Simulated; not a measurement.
# AlGaAs2: the cost of one run

Program: an electronic-structure code. Level of theory: DFT PBEsol, scalar-relativistic, plane waves, PAW. These are calculated values, not measurements.

2 further runs of the same task are left out: 2 set aside as unsound or not needed. Runs told in other sessions of the task aren't counted.

## (1) The starting structure

It takes space group R3m (No. 160, trigonal). The conventional cell has a = 4.009 Å, b = 4.009 Å, c = 19.631 Å, α = 90.00°, β = 90.00°, γ = 120.00°. Al (site symmetry 3m) has 4 As at 2.45 to 2.46 Å in its first shell of neighbours. Ga (site symmetry 3m) is surrounded by 4 As at 2.45 to 2.46 Å. As (site symmetry 3m) is surrounded by 3 Ga at 2.46 Å and 1 Al at 2.46 Å. Around As (site symmetry 3m) lie 3 Al at 2.45 Å and 1 Ga at 2.45 Å.

Coordinates:

```cif
data_structure
_symmetry_space_group_name_H-M 'P 1'
_symmetry_Int_Tables_number 1
_cell_length_a 6.9409
_cell_length_b 6.9409
_cell_length_c 6.9409
_cell_angle_alpha 33.569
_cell_angle_beta 33.569
_cell_angle_gamma 33.569
_cell_volume 91.07
loop_
_atom_site_label
_atom_site_type_symbol
_atom_site_fract_x
_atom_site_fract_y
_atom_site_fract_z
_atom_site_occupancy
Al1 Al 0.99976 0.99976 0.99976 1
Ga1 Ga 0.50013 0.50013 0.50013 1
As1 As 0.12500 0.12500 0.12500 1
As2 As 0.62511 0.62511 0.62511 1
```

It goes back to an entry of the Materials Project, which need not be the stable form.

It is the result of an earlier relaxation at this level (volume 22.77 Å³/atom; gap on the mesh: 0.82 eV).

## (4) Plan of the scan

The energy is mapped over two normal modes frozen in (zone-centre modes of the cell shown, which folds in the wave vector (0, 1/2, 1/2) of the primitive cell).

- amplitude of mode 4 (61 cm⁻¹), largest displacement: 9 values from −0.511 to 0.511 Å
- amplitude of mode 5 (61 cm⁻¹), largest displacement: 9 values from −0.511 to 0.511 Å

Nothing else is relaxed (the cell and all other modes fixed). Energies count from the relaxed high-symmetry cell. Points are written as (first, second).

Displacement patterns for an amplitude of 1 (Å):

| atom | x1 | y1 | z1 | x2 | y2 | z2 |
| --- | --- | --- | --- | --- | --- | --- |
| Al1 | 0.281 | -0.486 | 0.000 | -0.349 | -0.202 | -0.548 |
| Al2 | -0.281 | 0.486 | 0.000 | 0.349 | 0.202 | 0.548 |
| Ga3 | -0.500 | 0.866 | 0.000 | 0.111 | 0.064 | 0.992 |
| Ga4 | 0.500 | -0.866 | 0.000 | -0.111 | -0.064 | -0.992 |
| As5 | 0.463 | -0.803 | 0.000 | -0.343 | -0.198 | -0.562 |
| As6 | -0.463 | 0.803 | 0.000 | 0.343 | 0.198 | 0.562 |
| As7 | -0.293 | 0.508 | 0.000 | 0.116 | 0.067 | 0.935 |
| As8 | 0.293 | -0.508 | 0.000 | -0.116 | -0.067 | -0.935 |

(The set-up runs are not shown.)

## (5) The run at (0.000 Å, −0.256 Å)

Input file input.yaml:

```yaml
crystal:
  lattice:
    - [2.0043598368, -3.471653074, 0.0]
    - [2.0043598368, 1.1572176913, 6.5436546948]
    - [-6.0130795104, -3.471653074, 0.0]
  atoms:
    - { symbol: Al, position: [0.5, 1.0206822307, 0.4920509563] }
    - { symbol: Al, position: [0.0, 0.9779042909, 1.0074778843] }
    - { symbol: Ga, position: [0.5, 0.4616658534, -0.0080655437] }
    - { symbol: Ga, position: [1.0, 0.5391137626, 0.5083254157] }
    - { symbol: As, position: [0.5, 0.3969405536, 0.6177585875] }
    - { symbol: As, position: [0.0, 0.3530436998, 0.1322361637] }
    - { symbol: As, position: [0.5, 0.8388102906, 0.1178821488] }
    - { symbol: As, position: [0.0, 0.9118453184, 0.6323363876] }
basis:
  ecutwfc: 420
kpoints:
  mp_grid: { grid: [8, 4, 4] }
hamiltonian:
  xc: pbesol
  pseudopotentials: { kind: paw, paw: { folder: soft_1 } }
scf:
  occupations: { method: gaussian, width: 0.05 }
output:
  forces: true
  stress: true
  eigenvalues: true
```

Started as:

```sh
> dft run input.yaml --threads 2 --pin off --max-ram 4096MiB --backend cpu --events-out ev --progress --plain --runs-dir out
```

What time and memory should one allow on 2 threads of Arm Neoverse V2, shared host?

About 25 s, with a peak of 0.65 GiB.
